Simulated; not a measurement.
# Si2Mo: energy landscapes

Aim: for Si2Mo, disturb the structure and relax it again and break the symmetry and see whether a relaxation comes back.

Program: an electronic-structure code. Level of theory: DFT PBE, scalar-relativistic, plane waves, PAW. These are calculated values, not measurements.

3 further runs of the same task are left out: 3 set aside as unsound or not needed.

## Step 1: Starting point

Symmetry: I4/mmm, No. 139, tetragonal system. The conventional cell has a = 3.217 Å, b = 3.217 Å, c = 7.873 Å, α = 90.00°, β = 90.00°, γ = 90.00°. Si (site symmetry 4mm) is surrounded by 5 Si at 2.60 to 2.64 Å and 5 Mo at 2.62 to 2.64 Å. Mo (site symmetry 4/mmm) has 10 Si at 2.62 to 2.64 Å in its first shell of neighbours.

As a file:

```
CELL_PARAMETERS angstrom
-1.60842 1.60842 3.93651
1.60842 -1.60842 3.93651
1.60842 1.60842 -3.93651
ATOMIC_POSITIONS crystal
Si 0.33510 0.33510 0.00000
Si 0.66490 0.66490 0.00000
Mo 0.00000 0.00000 0.00000
```

It is the result of an earlier relaxation at this level (volume 13.58 Å³/atom; gap on the mesh: none (metal)).

## Step 2: The reference cell

The reference gives a free energy of -6229.1265 eV, pressure 0.01 GPa, largest force 0.001 eV/Å and gap on the mesh none (metal). It was computed beforehand with the settings of the runs below.

## Step 3: Breaking the symmetry

All atoms moved at random, sigma 0.4 Å a component, cell strained at random, sigma 0.03. Displacements in the unstrained cell, with the mean shift removed:

```
atom  ux (Å)  uy (Å)  uz (Å)
 Si1   0.138  -0.027   0.462
 Si2  -0.429  -0.149  -0.500
 Mo3   0.291   0.176   0.037
```

Strain (xx, yy, zz, yz, xz, xy; engineering shear): (-0.0202, -0.0863, -0.0102, -0.0019, 0.0053, -0.0012).

## Step 4: Single point of the disturbed structure

input.yaml reads:

```yaml
crystal:
  lattice:
    - [-1.5666107845, 1.4669255411, 3.8907581713]
    - [1.5873329996, -1.4744112471, 3.902283682]
    - [1.5646082039, 1.4724086664, -3.8938167655]
  atoms:
    - { symbol: Si, position: [0.3855636552, 0.4366392315, 0.0345372517] }
    - { symbol: Si, position: [0.55506982, 0.4681900174, -0.1795587023] }
    - { symbol: Mo, position: [0.0593665248, 0.0951707511, 0.1450214507] }
basis:
  ecutwfc: 420
kpoints:
  mp_grid: { grid: [14, 14, 14] }
hamiltonian:
  xc: pbe
scf:
  occupations: { method: gaussian, width: 0.15 }
output:
  forces: true
  stress: true
  eigenvalues: true
```

Command:

```console
$ dft run input.yaml --threads 2 --pin off --max-ram 5120MiB --backend cpu --events-out ev --progress --plain --runs-dir out
```

The log of the run, cut to the lines that bear on the results:

```text
Warning: RAYON_NUM_THREADS=2 ignored (pool sized by the plan → 2); use --threads N
[...]
Pseudopotentials: kind: paw
Pseudopotential: Si, paw, valence charge 4, recommended cutoff 420 eV (normal), Si.paw
Pseudopotential: Mo, paw, valence charge 14, recommended cutoff 420 eV (normal), Mo.paw
Functional definition: PBE
[...]
Crystal: 3 atoms, lattice volume = 36.099 Å³
Basis set: ecut = 420 eV, 717 PW (Γ), FFT grids on a1+a3, a2+a3, −a1, exchange–correlation on 40×48×60 points (8 copies of the dense FFT grid, shifted against one another)
Bands: 15, of which v1, the nominal top of the filled ones, is band 11 counted from 1 (10 counted from 0)
Symmetry: 1 space group operations
[...]
SCF converged after 7 iterations
Free energy (F): -6211.628513 eV
[...]
E sigma→0 (E₀):  -6211.623705 eV
Entropy (-TS):   -0.009616 eV (-3.205 meV/atom)
Fermi energy:    17.536862 eV
[...]
--- Forces (eV/Å), atoms counted from 1 ---
  atom   1  Si     8.34100043     4.00365949   -24.49670883
  atom   2  Si    13.61900965    18.00729889    37.92973962
  atom   3  Mo   -21.96001206   -22.01096993   -13.43305750
[...]
--- Stress (GPa, compression-positive) ---
      134.740395      81.700196      12.624820
       81.700192     202.089790      43.601246
       12.624820      43.601247     209.396999
  P = ⅓ Tr σ = 182.0757 GPa (1820.757 kbar)
--- Band table (eV; the first three rows and the last of 1376) ---
  k-point 0: bands = ["-43.1868", "-18.4187", "-17.3979", "-17.0420", "3.2975", "9.7407", "10.2846", "13.7116", "15.0322", "15.5865", "15.8983", "19.6082", "21.0674", "21.4016", "22.1121"]
[...]
```

It took 31 s on 2 threads of Intel Xeon Platinum 8375C at 2.90GHz (Ice Lake), shared host; peak memory 1.1 GiB.

## Step 5: Relaxing from there

Edit input.yaml of step 4 so:

```diff
@@ -21 +21,6 @@
   eigenvalues: true
+relax:
+  adjacent_minimum: "off"
+  f_tol: 0.01
+  max_steps: 80
+  cell: { stress_tol: 0.1 }
```

Command:

```console
$ dft run input.yaml --threads 2 --pin off --max-ram 5120MiB --backend cpu --events-out ev --progress --plain --runs-dir out
```

The log of the run:

```text
Warning: RAYON_NUM_THREADS=2 ignored (pool sized by the plan → 2); use --threads N
basis.fft_grid_basis auto: the FFT boxes are laid along the combinations [[1, 0, 1], [0, 1, 1], [-1, 0, 0]] of the cell's own vectors, 2.939, 3.152 and 4.443 Å long. The dense box has 20×24×30 points. Along the cell's own vectors, as sized, it would have 30×30×30, 1.88 times as many. basis.fft_grid_basis: typed keeps the cell's own vectors: state it where this run's energies or levels are differenced outside the engine with another run's, or held beside a run that keeps those vectors.
Engine: dft, x86_64-unknown-linux-gnu
[... 4 set-up lines as earlier in the session ...]
  parameter kappa = 0.804
  parameter beta = 0.06672455060314922
  exchange = pbe_x(kappa = kappa, mu = beta*pi^2/3)
  correlation = pbe_c(beta = beta)
Crystal: 3 atoms, lattice volume = 36.099 Å³
Basis set: ecut = 420 eV, 717 PW (Γ), FFT grids on a1+a3, a2+a3, −a1, exchange–correlation on 40×48×60 points (8 copies of the dense FFT grid, shifted against one another)
Bands: 15, of which v1, the nominal top of the filled ones, is band 11 counted from 1 (10 counted from 0)
[... 1 set-up line as earlier in the session ...]
Space group: P1 (ITA 1), of the structure as read, at distance tolerance 3.3e-5 Å
k-points: 1376 of 2744 (time reversal used)
Non-local potential: Si, projectors of the file, l = 0: 2, l = 1: 2, l = 2: 2
Non-local potential: Mo, projectors of the file, l = 0: 3, l = 1: 2, l = 2: 2, l = 3: 1
PAW form: soft (Blöchl's): semilocal exchange-correlation on the pseudo side does not see the compensation charge
PAW one-centre angular grid: Si, 110 points (default); XC on 64 Gauss nodes
PAW one-centre angular grid: Mo, 590 points (default); XC on 64 Gauss nodes
Initial density: superposition of atomic densities (neutral atoms: chi_scale 0, normalization atom), corrected by the library's trained network
Initial wavefunctions: pseudopotential atomic-orbital guess
Functional: x = pbe(κ = 0.804, μ = 0.2195149727645171), c = pbe(β = 0.06672455060314922)
SCF iter   1: F=—  HF=-6211.648554 eV  |F-HF|=—  |Δ(HF+E_count)|=         —  Δρ=1.90e-2  dr2=1.13e-1  ethr=1.77e-3  ⟨swp⟩=5.3  Hψ=125917  notcnv=0
preconditioner: auto → Kerker (q_TF=auto, 2.512 Å⁻¹)  [metal: Δε(μ)=0.004 eV  Ē_g=8.586 eV  σ=0.150 eV  W_gap=0.01  n_scr=10 (ndim 8)  ℏωp=23.1 eV  f_vac=0.000  D(μ)=0.77/eV (n_scr^D=2)]
SCF iter   2: F=—  HF=-6211.637011 eV  |F-HF|=—  |Δ(HF+E_count)|=   1.15e-2  Δρ=1.07e-2  dr2=3.85e-2  ethr=5.15e-4  ⟨swp⟩=1.0  Hψ=31648  notcnv=0
SCF iter   3: F=—  HF=-6211.628655 eV  |F-HF|=—  |Δ(HF+E_count)|=   8.36e-3  Δρ=1.21e-3  dr2=6.31e-4  ethr=1.75e-4  ⟨swp⟩=2.5  Hψ=33060  notcnv=0
SCF iter   4: F=—  HF=-6211.628522 eV  |F-HF|=—  |Δ(HF+E_count)|=   1.33e-4  Δρ=3.78e-4  dr2=5.64e-5  ethr=2.87e-6  ⟨swp⟩=2.7  Hψ=32649  notcnv=0
SCF iter   5: F=—  HF=-6211.628514 eV  |F-HF|=—  |Δ(HF+E_count)|=   8.30e-6  Δρ=1.25e-4  dr2=5.79e-6  ethr=2.56e-7  ⟨swp⟩=2.4  Hψ=28198  notcnv=0
SCF iter   6: F=—  HF=-6211.628513 eV  |F-HF|=—  |Δ(HF+E_count)|=   5.40e-7  Δρ=3.63e-5  dr2=5.45e-7  ethr=2.63e-8  ⟨swp⟩=2.5  Hψ=32572  notcnv=0
SCF iter   7: F=-6211.628513 eV  HF=-6211.628513 eV  |F-HF|=1.24e-9  |Δ(HF+E_count)|=   1.53e-9  Δρ=7.72e-6  dr2=2.19e-8  ethr=4.55e-10  ⟨swp⟩=6.2  Hψ=98420  notcnv=0
SCF 1 converged in 7 iterations: F = -6211.628513 eV  dr2 = 2.19e-8
relax step   1: F+E_penalty+E_count = -6211.62851335 eV  Δ(F+E_penalty+E_count) = +0.000e0 eV  max|allowed force component| = 3.793e1 eV/Å  Δτ_max = 0.0000 Å  P = +182.076 GPa  Ω = 36.099 Å³  (7 SCF iters, dr2 threshold 1.00e-7 eV, accepted)
Crystal: 3 atoms, lattice volume = 38.743 Å³
Basis set: ecut = 420 eV, 763 PW (Γ), FFT grids on a1+a3, a2+a3, −a1, exchange–correlation on 40×48×60 points (8 copies of the dense FFT grid, shifted against one another)
Initial density: handed on by an earlier stage of this run
Initial wavefunctions: those handed on with the density
SCF iter   1: F=—  HF=-6224.538335 eV  |F-HF|=—  |Δ(HF+E_count)|=         —  Δρ=5.73e-2  dr2=2.30e0  ethr=3.10e-3  ⟨swp⟩=5.5  Hψ=114382  notcnv=0
preconditioner: auto → Kerker (q_TF=auto, 2.483 Å⁻¹)  [metal: Δε(μ)=0.008 eV  Ē_g=8.062 eV  σ=0.150 eV  W_gap=0.03  n_scr=10 (ndim 8)  ℏωp=22.3 eV  f_vac=0.000  D(μ)=0.11/eV (n_scr^D=0)]
SCF iter   2: F=—  HF=-6224.067948 eV  |F-HF|=—  |Δ(HF+E_count)|=   4.70e-1  Δρ=2.77e-2  dr2=5.01e-1  ethr=3.10e-3  ⟨swp⟩=2.8  Hψ=45284  notcnv=0
SCF iter   3: F=—  HF=-6223.910764 eV  |F-HF|=—  |Δ(HF+E_count)|=   1.57e-1  Δρ=6.67e-3  dr2=3.95e-2  ethr=2.28e-3  ⟨swp⟩=2.5  Hψ=34372  notcnv=0
SCF iter   4: F=—  HF=-6223.899888 eV  |F-HF|=—  |Δ(HF+E_count)|=   1.09e-2  Δρ=1.68e-3  dr2=1.59e-3  ethr=1.80e-4  ⟨swp⟩=1.9  Hψ=33746  notcnv=0
SCF iter   5: F=—  HF=-6223.899445 eV  |F-HF|=—  |Δ(HF+E_count)|=   4.43e-4  Δρ=3.38e-4  dr2=6.79e-5  ethr=7.23e-6  ⟨swp⟩=2.4  Hψ=35371  notcnv=0
SCF iter   6: F=—  HF=-6223.899436 eV  |F-HF|=—  |Δ(HF+E_count)|=   9.11e-6  Δρ=6.14e-5  dr2=1.27e-6  ethr=3.09e-7  ⟨swp⟩=2.1  Hψ=28838  notcnv=0
SCF iter   7: F=-6223.899436 eV  HF=-6223.899436 eV  |F-HF|=5.42e-9  |Δ(HF+E_count)|=   4.99e-8  Δρ=1.18e-5  dr2=4.95e-8  ethr=1.36e-9  ⟨swp⟩=6.5  Hψ=103807  notcnv=0
SCF 2 converged in 7 iterations: F = -6223.899436 eV  dr2 = 4.95e-8
relax step   2: F+E_penalty+E_count = -6223.89943590 eV  Δ(F+E_penalty+E_count) = -1.227e1 eV  max|allowed force component| = 1.460e1 eV/Å  Δτ_max = 0.1966 Å  P = +66.497 GPa  Ω = 38.743 Å³  energy of the carried Pulay correction = -1.205e-3 eV  (7 SCF iters, dr2 threshold 3.00e-7 eV, accepted)
Crystal: 3 atoms, lattice volume = 39.244 Å³
Basis set: ecut = 420 eV, 775 PW (Γ), FFT grids on a1+a3, a2+a3, −a1, exchange–correlation on 40×48×60 points (8 copies of the dense FFT grid, shifted against one another)
iter 1 solved again at ethr=1.74e-3 eV; its pass at ethr=3.10e-3 eV (dr2=3.82e-1 eV) is discarded
SCF iter   1: F=—  HF=-6227.535343 eV  |F-HF|=—  |Δ(HF+E_count)|=         —  Δρ=2.54e-2  dr2=3.85e-1  ethr=1.74e-3  ⟨swp⟩=1.0  Hψ=136374  notcnv=0
preconditioner: auto → Kerker (q_TF=auto, 2.477 Å⁻¹)  [metal: Δε(μ)=0.055 eV  Ē_g=7.941 eV  σ=0.150 eV  W_gap=0.20  n_scr=10 (ndim 8)  ℏωp=22.2 eV  f_vac=0.000  D(μ)=0.09/eV (n_scr^D=0)]
SCF iter   2: F=—  HF=-6227.459239 eV  |F-HF|=—  |Δ(HF+E_count)|=   7.61e-2  Δρ=1.30e-2  dr2=8.65e-2  ethr=1.74e-3  ⟨swp⟩=2.1  Hψ=26471  notcnv=0
SCF iter   3: F=—  HF=-6227.433625 eV  |F-HF|=—  |Δ(HF+E_count)|=   2.56e-2  Δρ=3.39e-3  dr2=7.52e-3  ethr=3.93e-4  ⟨swp⟩=2.5  Hψ=30117  notcnv=0
SCF iter   4: F=—  HF=-6227.431697 eV  |F-HF|=—  |Δ(HF+E_count)|=   1.93e-3  Δρ=6.31e-4  dr2=1.99e-4  ethr=3.42e-5  ⟨swp⟩=2.0  Hψ=29110  notcnv=0
SCF iter   5: F=—  HF=-6227.431634 eV  |F-HF|=—  |Δ(HF+E_count)|=   6.30e-5  Δρ=1.20e-4  dr2=6.94e-6  ethr=9.04e-7  ⟨swp⟩=2.2  Hψ=31797  notcnv=0
SCF iter   6: F=-6227.431633 eV  HF=-6227.431633 eV  |F-HF|=5.08e-8  |Δ(HF+E_count)|=   1.41e-6  Δρ=1.93e-5  dr2=1.32e-7  ethr=1.36e-9  ⟨swp⟩=4.2  Hψ=112243  notcnv=0
SCF 3 converged in 6 iterations: F = -6227.431633 eV  dr2 = 1.32e-7
relax step   3: F+E_penalty+E_count = -6227.43163272 eV  Δ(F+E_penalty+E_count) = -3.532e0 eV  max|allowed force component| = 6.067e0 eV/Å  Δτ_max = 0.1860 Å  P = +28.940 GPa  Ω = 39.244 Å³  energy of the carried Pulay correction = -1.424e-3 eV  (6 SCF iters, dr2 threshold 3.00e-7 eV, accepted)
[... from here on, the SCF cycles and remarks between the steps are left out ...]
relax step   4: F+E_penalty+E_count = -6228.77503423 eV  Δ(F+E_penalty+E_count) = -1.343e0 eV  max|allowed force component| = 2.307e0 eV/Å  Δτ_max = 0.1973 Å  P = +14.898 GPa  Ω = 38.910 Å³  energy of the carried Pulay correction = -1.278e-3 eV  (6 SCF iters, dr2 threshold 3.00e-7 eV, accepted)
relax step   5: F+E_penalty+E_count = -6229.11303655 eV  Δ(F+E_penalty+E_count) = -3.380e-1 eV  max|allowed force component| = 2.602e-1 eV/Å  Δτ_max = 0.1337 Å  P = +3.046 GPa  Ω = 40.091 Å³  energy of the carried Pulay correction = -1.787e-3 eV  (6 SCF iters, dr2 threshold 3.00e-7 eV, accepted)
relax step   6: F+E_penalty+E_count = -6229.12394652 eV  Δ(F+E_penalty+E_count) = -1.091e-2 eV  max|allowed force component| = 1.507e-2 eV/Å  Δτ_max = 0.0148 Å  P = -0.089 GPa  Ω = 40.749 Å³  energy of the carried Pulay correction = -2.064e-3 eV  (5 SCF iters, dr2 threshold 3.00e-7 eV, accepted)
relax step   7: F+E_penalty+E_count = -6229.12407718 eV  Δ(F+E_penalty+E_count) = -1.307e-4 eV  max|allowed force component| = 9.995e-3 eV/Å  Δτ_max = 0.0015 Å  P = -0.079 GPa  Ω = 40.744 Å³  energy of the carried Pulay correction = -2.062e-3 eV  (4 SCF iters, dr2 threshold 3.00e-7 eV, accepted)
relax step   8: F+E_penalty+E_count = -6229.12413619 eV  Δ(F+E_penalty+E_count) = -5.901e-5 eV  max|allowed force component| = 3.564e-4 eV/Å  Δτ_max = 0.0006 Å  P = -0.000 GPa  Ω = 40.729 Å³  energy of the carried Pulay correction = -2.056e-3 eV  (4 SCF iters, dr2 threshold 2.92e-7 eV, accepted)
relax step   9: F+E_penalty+E_count = -6229.12647197 eV  Δ(F+E_penalty+E_count) = -2.336e-3 eV  max|allowed force component| = 5.193e-4 eV/Å  Δτ_max = 0.0000 Å  P = +0.039 GPa  Ω = 40.729 Å³  stress off target by 1.09e-1 GPa  SCF on the basis re-selected at this cell (its energy is not comparable with the rows above)  (5 SCF iters)
relax step  10: F+E_penalty+E_count = -6229.12647396 eV  Δ(F+E_penalty+E_count) = -1.992e-6 eV  max|allowed force component| = 1.034e-4 eV/Å  Δτ_max = 0.0001 Å  P = +0.000 GPa  Ω = 40.738 Å³  energy of the carried Pulay correction = -2.142e-6 eV  (3 SCF iters, dr2 threshold 2.95e-8 eV, accepted)
iter 1 solved again at ethr=2.42e-8 eV; its pass at ethr=3.10e-3 eV (dr2=5.33e-6 eV) is discarded
SCF iter   1: F=—  HF=-6229.126488 eV  |F-HF|=—  |Δ(HF+E_count)|=         —  Δρ=4.40e-6  dr2=1.06e-8  ethr=2.42e-8  ⟨swp⟩=3.1  Hψ=179272  notcnv=0
preconditioner: auto → Kerker (q_TF=auto, 2.462 Å⁻¹)  [metal: Δε(μ)=0.121 eV  Ē_g=7.644 eV  σ=0.150 eV  W_gap=0.42  n_scr=10 (ndim 8)  ℏωp=21.8 eV  f_vac=0.000  D(μ)=0.26/eV (n_scr^D=0)]
SCF iter   2: F=—  HF=-6229.126476 eV  |F-HF|=—  |Δ(HF+E_count)|=   1.16e-5  Δρ=1.70e-6  dr2=1.66e-9  ethr=4.84e-11  ⟨swp⟩=2.0  Hψ=31925  notcnv=0
SCF iter   3: F=—  HF=-6229.126476 eV  |F-HF|=—  |Δ(HF+E_count)|=  3.88e-10  Δρ=9.60e-7  dr2=5.54e-10  ethr=7.55e-12  ⟨swp⟩=1.0  Hψ=20644  notcnv=0
SCF iter   4: F=-6229.126476 eV  HF=-6229.126476 eV  |F-HF|=2.73e-12  |Δ(HF+E_count)|=  2.06e-10  Δρ=9.19e-8  dr2=2.74e-12  ethr=1.00e-12  ⟨swp⟩=3.0  Hψ=77981  notcnv=0
SCF 11 converged in 4 iterations: F = -6229.126476 eV  dr2 = 2.74e-12
relax step  11: F+E_penalty+E_count = -6229.12647644 eV  Δ(F+E_penalty+E_count) = -2.474e-6 eV  max|allowed force component| = 1.044e-4 eV/Å  Δτ_max = 0.0000 Å  P = +0.000 GPa  Ω = 40.738 Å³  stress off target by 1.67e-3 GPa  SCF on the basis re-selected at this cell (its energy is not comparable with the rows above)  (4 SCF iters)
basis re-selected at this cell: Δ(F+E_penalty+E_count) = -2.474e-6 eV, ΔP = +0.000 GPa vs the last step (what re-selecting the basis moved, of the pressure what is left beyond the Pulay correction that the steps carried, after the strain that the cell walked since its last selection, with what the two solves' SCF thresholds leave and, on support functions, any second-order correction that the steps lacked; it is no measure of the basis error at this ecutwfc). This SCF's stress stands 1.67e-3 GPa from its target on what of the cell is left free (relax.cell.stress_tol is 1.00e-1 GPa) and its largest allowed force component is 1.04e-4 eV/Å (relax.f_tol is 1.00e-2 eV/Å): within both
SCF converged after 4 iterations
Free energy (F): -6229.126476 eV
Harris-Foulkes:  -6229.126476 eV  (|F-HF|=2.73e-12)
Internal energy: -6229.123502 eV  (E = F + TS)
E sigma→0 (E₀):  -6229.124989 eV
Entropy (-TS):   -0.002974 eV (-0.991 meV/atom)
Fermi energy:    15.742950 eV
--- Per-component energies (eV) ---
  E_band       = -51.160478
  E_kinetic    = 530.208172
  E_local      = -1158.082786  (includes V_loc(G=0)·N_el)
  E_nonlocal   = 192.519248
  E_hartree    = 430.680472
  E_xc         = -298.077200
  E_vxc        = -328.297189  (∫ρ·V_xc dr)
  E_paw        = -4226.711133  (= ΣΔE_a)
  E_vpaw       = -148.868923  (= ΣTr[D̂ρ^β])
  E_aug_tail   = 0.000040  (compensation charges beyond the density's cutoff)
  E_ewald      = -1699.660315
  E_smearing   = -0.002974  (= −TS)
  E_closure    = 0.000000  (closes the sum)
  Σ components = -6229.126476   (vs F -6229.126476, Δ=0.00e0)
--- Forces (eV/Å), atoms counted from 1 ---
  atom   1  Si    -0.00000896     0.00002325    -0.00010442
  atom   2  Si     0.00001202    -0.00005088     0.00003405
  atom   3  Mo    -0.00000306     0.00002762     0.00007036
  max |Σ_I F_I| component: 8.32e-9 eV/Å
--- Stress (GPa, compression-positive) ---
       -0.000433       0.000239       0.000247
        0.000239       0.001639       0.000020
        0.000247       0.000020      -0.000021
  P = ⅓ Tr σ = 0.0004 GPa (0.004 kbar)
--- Band table (eV; the first three rows and the last of 1376) ---
  k-point 0: bands = ["-44.9923", "-19.1330", "-19.0628", "-19.0628", "2.4213", "9.4363", "12.3192", "12.7527", "13.1587", "13.1588", "16.0984", "18.8165", "18.9878", "19.2126", "19.2128"]
  k-point 1: bands = ["-44.9906", "-19.1306", "-19.0747", "-19.0730", "2.5775", "9.5745", "11.7985", "12.7728", "12.7939", "13.7335", "15.5192", "18.3461", "19.0358", "19.2387", "19.2861"]
  k-point 2: bands = ["-44.9859", "-19.1241", "-19.1070", "-19.1014", "3.0345", "9.9365", "11.1659", "11.9264", "12.9260", "14.2973", "14.3473", "17.9013", "19.0184", "19.4281", "19.4576"]
  k-point 1375: bands = ["-44.9918", "-19.1556", "-19.0644", "-19.0643", "4.2942", "5.7101", "12.2870", "13.5928", "15.1738", "15.1739", "15.2594", "15.2596", "16.2290", "20.4349", "20.7290"]
--- Relaxed structure (9 steps of the walk, 9 accepted, 2 SCFs on fresh bases) ---
  F+E_penalty+E_count = -6229.12647644 eV   max|allowed force component| = 1.044e-4 eV/Å   (the final SCF, on the basis selected at the relaxed cell)
  cell:  # Å, volume = 40.7379 Å³
    - [-1.6084655088404909, 1.6084507835626516, 3.9365884291035034]
    - [1.608460777434038, -1.6084521136891208, 3.936586982868387]
    - [1.608463528924458, 1.6084500029926263, -3.9365889339531313]
  atoms:
    - { symbol: Si, position: [0.3351070567439197, 0.3351080709290761, -5.768978951510583e-7] }
    - { symbol: Si, position: [0.6648940409581022, 0.6648923408749635, 1.1256514077175416e-6] }
    - { symbol: Mo, position: [-1.0977020218345666e-6, -4.1180403974745814e-7, -5.486535125081077e-7] }
```

Run time: 5.4 min. Hardware: 2 threads of Intel Xeon Platinum 8375C at 2.90GHz (Ice Lake), shared host; peak memory 1.3 GiB.

Step by step:

| step | energy from step 1 (eV/cell) | largest force component (eV/Å) | pressure (GPa) | volume (Å³) |
| --- | --- | --- | --- | --- |
| 1 | 0.0000 | 37.9297 | 182.08 | 36.10 |
| 2 | -12.2709 | 14.5987 | 66.50 | 38.74 |
| 3 | -15.8031 | 6.0670 | 28.94 | 39.24 |
| 4 | -17.1465 | 2.3069 | 14.90 | 38.91 |
| 5 | -17.4845 | 0.2602 | 3.05 | 40.09 |
| 6 | -17.4954 | 0.0151 | -0.09 | 40.75 |
| 7 | -17.4956 | 0.0100 | -0.08 | 40.74 |
| 8 | -17.4956 | 0.0004 | 0.00 | 40.73 |
| 9 | -17.4980 | 0.0005 | 0.04 | 40.73 |
| 10 | -17.4980 | 0.0001 | 0.00 | 40.74 |
| 11 | -17.4980 | 0.0001 | 0.00 | 40.74 |

Step 1 is the start. Steps 9, 11 each repeat the geometry before them on a plane-wave basis chosen anew, so the energy can jump there without any move.

|  | before | after | change |
| --- | --- | --- | --- |
| a (Å) | 4.443 | 4.547 | +2.3 % |
| b (Å) | 4.463 | 4.547 | +1.9 % |
| c (Å) | 4.447 | 4.547 | +2.2 % |
| β (°) | 141.39 | 138.56 | -2.0 % |
| γ (°) | 57.92 | 60.04 | +3.7 % |
| volume (Å³/atom) | 12.03 | 13.58 | +12.8 % |
| shortest distance (Å) | 1.644 | 2.596 | +57.9 % |
| space group (0.01 Å) | P1 | I4/mmm | changed |

## Step 6: Breaking the symmetry

All Mo atoms moved 0.5 Å in one direction. Displacements in the unstrained cell, with the mean shift removed:

```
atom  ux (Å)  uy (Å)  uz (Å)
 Si1  -0.020   0.165  -0.017
 Si2  -0.020   0.165  -0.017
 Mo3   0.040  -0.329   0.034
```

(Continued in part 2 of 3.)
